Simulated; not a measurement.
# In2O3: a line through a two-coordinate scan, part 2 of 2

One line of a two-coordinate grid on In₂O₃ (R-3c, No. 167; 10 atoms in the cell): normal strain along z is varied, at engineering shear strain xy = −22.0 %.

DFT PBEsol, scalar-relativistic, plane waves, PAW. Earlier steps stand in the parts before.

### 8 The run at (−22.0 %, 4.67 %)

Contents of input.yaml:

```yaml
crystal:
  lattice:
    - [2.5809678326, 1.2880160145, 5.0707677085]
    - [-2.9310264871, 1.8943353897, 5.0707677085]
    - [0.3500586545, -3.1823514043, 5.0707677085]
  atoms:
    - { symbol: In, position: [0.3574536553, 0.3574536553, 0.3574536553] }
    - { symbol: In, position: [0.1425463447, 0.1425463447, 0.1425463447] }
    - { symbol: In, position: [0.6425463447, 0.6425463447, 0.6425463447] }
    - { symbol: In, position: [0.8574536553, 0.8574536553, 0.8574536553] }
    - { symbol: O, position: [0.5458387896, 0.9541612104, 0.25] }
    - { symbol: O, position: [0.25, 0.5458387896, 0.9541612104] }
    - { symbol: O, position: [0.9541612104, 0.25, 0.5458387896] }
    - { symbol: O, position: [0.4541612104, 0.0458387896, 0.75] }
    - { symbol: O, position: [0.75, 0.4541612104, 0.0458387896] }
    - { symbol: O, position: [0.0458387896, 0.75, 0.4541612104] }
basis:
  ecutwfc: 520.0
kpoints:
  mp_grid: { grid: [6, 6, 6] }
hamiltonian:
  xc: pbesol
scf:
  occupations: { method: gaussian, width: 0.05 }
output:
  forces: true
  stress: true
  eigenvalues: true
```

The run is started by

```console
$ dft run input.yaml --threads 2 --pin off --max-ram 4096MiB --backend cpu --events-out ev --progress --plain --runs-dir out
```

What it wrote, cut to the lines that bear on the results:

```text
Warning: RAYON_NUM_THREADS=2 ignored (pool sized by the plan → 2); use --threads N
[...]
Pseudopotentials: kind: paw
Pseudopotential: In, paw, valence charge 13, recommended cutoff 420 eV (normal), In.paw
Pseudopotential: O, paw, valence charge 6, recommended cutoff 420 eV (normal), O.paw
Functional definition: PBEsol
[...]
Crystal: 10 atoms, lattice volume = 131.806 Å³
Basis set: ecut = 520 eV, 3551 PW (Γ), exchange–correlation on 90×96×90 points (8 copies of the dense FFT grid, shifted against one another)
Bands: 54, of which v1, the nominal top of the filled ones, is band 44 counted from 1 (43 counted from 0)
Symmetry: 2 space group operations
Space group: P-1 (ITA 2), of the structure as read, at distance tolerance 5.1e-5 Å
k-points: 112 of 216
[...]
SCF iter   1: F=—  HF=-25465.903217 eV  |F-HF|=—  |Δ(HF+E_count)|=         —  Δρ=1.63e-2  dr2=2.91e-1  ethr=1.77e-3  ⟨swp⟩=6.2  Hψ=24710  notcnv=0  defer=42
[...]
SCF iter   9: F=-25465.825569 eV  HF=-25465.825569 eV  |F-HF|=9.60e-10  |Δ(HF+E_count)|=   2.40e-8  Δρ=2.91e-6  dr2=1.22e-8  ethr=1.14e-10  ⟨swp⟩=3.0  Hψ=22019  notcnv=0
[...]
SCF converged after 9 iterations
Free energy (F): -25465.825569 eV
[...]
E sigma→0 (E₀):  -25465.825569 eV
Fermi energy:    8.880810 eV
[...]
--- Forces (eV/Å), atoms counted from 1 ---
  atom   1  In     0.85895898    -1.00154535    -0.68206678
  atom   2  In    -1.71133222    -1.47344577     0.83567986
  atom   3  In    -0.85895898     1.00154535     0.68206678
  atom   4  In     1.71133222     1.47344577    -0.83567986
  atom   5  O     -0.37504078    -1.11201589     0.94355096
  atom   6  O     -0.55706547    -0.70219019    -0.54582534
  atom   7  O     -0.02818417    -0.16399484    -0.27757446
  atom   8  O      0.37504078     1.11201589    -0.94355096
[...]
--- Stress (GPa, compression-positive) ---
        4.357866      17.708479       0.822110
       17.708479       0.796973      -0.126113
        0.822110      -0.126113      -6.560325
  P = ⅓ Tr σ = -0.4685 GPa (-4.685 kbar)
--- Band table (eV; the first three rows and the last of 112) ---
[...]
```

It took 25 s on 2 threads of Intel Xeon Platinum 8375C at 2.90GHz (Ice Lake), shared host; peak memory 1 GiB.

On the map this point reads 181 meV/atom.

### 9 The run at (−22.0 %, 7.00 %)

Edit input.yaml of step 8 so:

```diff
@@ -2,5 +2,5 @@
   lattice:
-    - [2.5809678326, 1.2880160145, 5.0707677085]
-    - [-2.9310264871, 1.8943353897, 5.0707677085]
-    - [0.3500586545, -3.1823514043, 5.0707677085]
+    - [2.5809678326, 1.2880160145, 5.1836452165]
+    - [-2.9310264871, 1.8943353897, 5.1836452165]
+    - [0.3500586545, -3.1823514043, 5.1836452165]
   atoms:
@@ -28 +28,5 @@
   eigenvalues: true
+  write_density: true
+  write_potential: true
+  elf: true
+  volumetric_format: npy
```

The run is started by

```console
$ dft run input.yaml --threads 2 --pin off --max-ram 4096MiB --backend cpu --events-out ev --progress --plain --runs-dir out
```

What it wrote, cut to the lines that bear on the results:

```text
[...]
SCF converged after 9 iterations
Free energy (F): -25465.662060 eV
[...]
E sigma→0 (E₀):  -25465.662060 eV
Fermi energy:    8.506614 eV
[...]
--- Forces (eV/Å), atoms counted from 1 ---
  atom   1  In     0.83498234    -0.96617566    -0.78158140
  atom   2  In    -1.66272558    -1.41701558     0.93005518
  atom   3  In    -0.83498234     0.96617566     0.78158140
  atom   4  In     1.66272558     1.41701558    -0.93005518
  atom   5  O     -0.34253328    -1.01932275     0.86814102
  atom   6  O     -0.55209750    -0.61199657    -0.50330528
  atom   7  O     -0.02037015    -0.08489502    -0.24826871
  atom   8  O      0.34253328     1.01932275    -0.86814102
[...]
--- Stress (GPa, compression-positive) ---
        2.363792      16.739962       0.943053
       16.739962      -1.325866      -0.105270
        0.943053      -0.105270     -11.205854
  P = ⅓ Tr σ = -3.3893 GPa (-33.893 kbar)
--- Band table (eV; the first three rows and the last of 112) ---
[...]
```

It took 31 s on 2 threads of Intel Xeon Platinum 8375C at 2.90GHz (Ice Lake), shared host; peak memory 1.1 GiB.

Density in a lattice plane of the grid's cell (edges 5.93 and 6.09 Å, at 0.046 of the third edge), which holds O.

Ten even steps from ' ' (0.02 e/Å³) to '@' (7.13 e/Å³):
```
                ..                              
              ........                          
              ..--====::..                      
              ..--**%%**--..                    
                ..==%%@@%%==..                  
                  ..==##%%**::                  
                    ..::====::..                
                        ......                  
                                                
                                                
                                                
                                                
                  ......                        
  ........        ..::--::..                    
  ..--==--::      ..::====--..                  
  ..--++**++::..    ..::====::..                
    ..==****==::      ....::::..                
      ..--++==--..        ......                
        ..::::::..                              
              ....                              
```
Columns run along the first of these edges and rows up along the second, over one cell in 24 and 20 even steps from the bottom left corner. Atoms in the plane (fractional): O at (0.45, 0.75).

ELF in the same plane.

Ten even steps from ' ' (0.01) to '@' (0.83):
```
      ..::----====----::..................      
      ..::++##%%%%%%##**--......::::::......    
        ..==##@@@@@@%%@@%%++::..::::::::......  
..        --**@@@@%%**##@@%%++::..::::::::......
::....      --##@@@@**==##@@@@++......::::....::
----::..    ..--##@@@@##**@@@@%%==............::
==++==--..      ::**%%@@@@@@@@@@**::..  ......--
==++++==::        ::==##%%@@@@%%##--..    ....::
--==++==::..        ..::==**##**++::        ..::
..::----::              ....::--::..          ..
..........    ..::::::..                        
..........    ::==****++--..                ....
..::::........--**%%@@%%##++--..            ....
::::::::::....::**@@@@@@@@@@##==..          ....
::::::....::::..--%%@@@@@@@@@@##==..        ....
::::::..  ..::::..==%%@@@@@@@@@@##==..        ..
..::::..    ..::::..==##@@@@@@@@%%**--..        
  ..::::......::::::..--**%%%%%%%%**==..        
    ..::::::::::::::....::==++****++--::        
      ......::::::..........::::::::::....      
```
Columns run along the first of these edges and rows up along the second, over one cell in 24 and 20 even steps from the bottom left corner. Atoms in the plane (fractional): O at (0.45, 0.75).

Both are smooth fields of the valence electrons: close to the nuclei they are not physical.

Outside the cores ELF peaks at 0.85 in the shell around O, 0.6 Å from O.

That is 197 meV/atom from the zero.

### 10 A further run, with the input changed

Edit input.yaml of step 9 so:

```diff
@@ -22,11 +22,9 @@
   xc: pbesol
+  hubbard: { sites: [{ species: O, l: f, u_eff: 30.0 }] }
 scf:
   occupations: { method: gaussian, width: 0.05 }
+  max_iter: 60
 output:
   forces: true
+  eigenvalues: true
   stress: true
-  eigenvalues: true
-  write_density: true
-  write_potential: true
-  elf: true
-  volumetric_format: npy
```

The run is started by

```console
$ dft run input.yaml --threads 2 --pin off --max-ram 4096MiB --backend cpu --events-out ev --progress --plain --runs-dir out
```

What it wrote:

```text
Error: inconsistent input (hamiltonian.hubbard.sites[].l, hamiltonian.hubbard.sites[].shell): the file of O doesn't list 4f, and it can't be added: PBE doesn't bind the shell 4f of the free atom, whose level lies at +1.15 eV. Type an atom or ion with it (hamiltonian.pseudopotentials.projection_atoms), take another file or name another shell
```

Run time: 0.12 s. Hardware: 2 threads of Intel Xeon Platinum 8375C at 2.90GHz (Ice Lake), shared host; peak memory 0.11 GiB.

### 11 Diagnosis

The program refused the input before any cycle. It says: «inconsistent input (hamiltonian.hubbard.sites[].l, hamiltonian.hubbard.sites[].shell): the file of O doesn't list 4f, and it can't be added: PBE doesn't bind the shell 4f of the free atom, whose level lies at +1.15 eV ...»

In the input, hamiltonian.hubbard.sites is [{species: O, l: f, u_eff: 30.0}]. The Hubbard term names a species or shell that the system's potentials don't have.

Fix: delete hamiltonian.hubbard.sites.

### 12 What came out

The summary covers parts 1 to 2.

```
normal strain along z (%)  step  energy (meV/atom)  slope (meV/atom per %)  pressure (GPa)  band gap on the k-mesh (eV)  largest force on an atom (eV/Å)
                    −7.00     3                258                   −20.8            21.6                         1.10                            2.572
                    −4.67     4                217                   −14.4            16.0                         0.99                            2.484
                    −2.33     5                190                    −8.7            11.0                         0.86                            2.447
                     0.00     6                176                    −3.5             6.7                         0.73                            2.435
                     2.33     7                173                     1.0             2.9                         0.60                            2.426
                     4.67     8                181                     5.2            −0.5                         0.46                            2.408
                     7.00     9                197                     8.8            −3.4                         0.33                            2.374
```

Energies count from the relaxed crystal. Slopes come from the forces (and the stress, where the cell changes), not from differences of energies.

```csv
run,outcome
"step 10, run with hubbard.sites [{species: O, l: f, u_eff: 30.0}] (against step 9)",refused
```

Along the line the energy is lowest at 2.33 %, 173 meV/atom from the zero. Energies and slopes round the minimum, fitted together, put the minimum at 1.775 %, with a curvature of about 1.9 meV/atom per %². Divided by the reference volume, that is a stiffness of about 240 GPa for this pattern of strain, with the ions clamped. The highest point computed, at −7.00 %, lies 85 meV/atom above the lowest. This is one cut through a surface in two coordinates; the map's lowest point lies off it. A rigid map gives upper bounds: relaxing the other coordinates can only lower a point.

The gaps are Kohn-Sham values of a semilocal functional, not quasiparticle or optical gaps. Such gaps usually fall short of the measured ones.
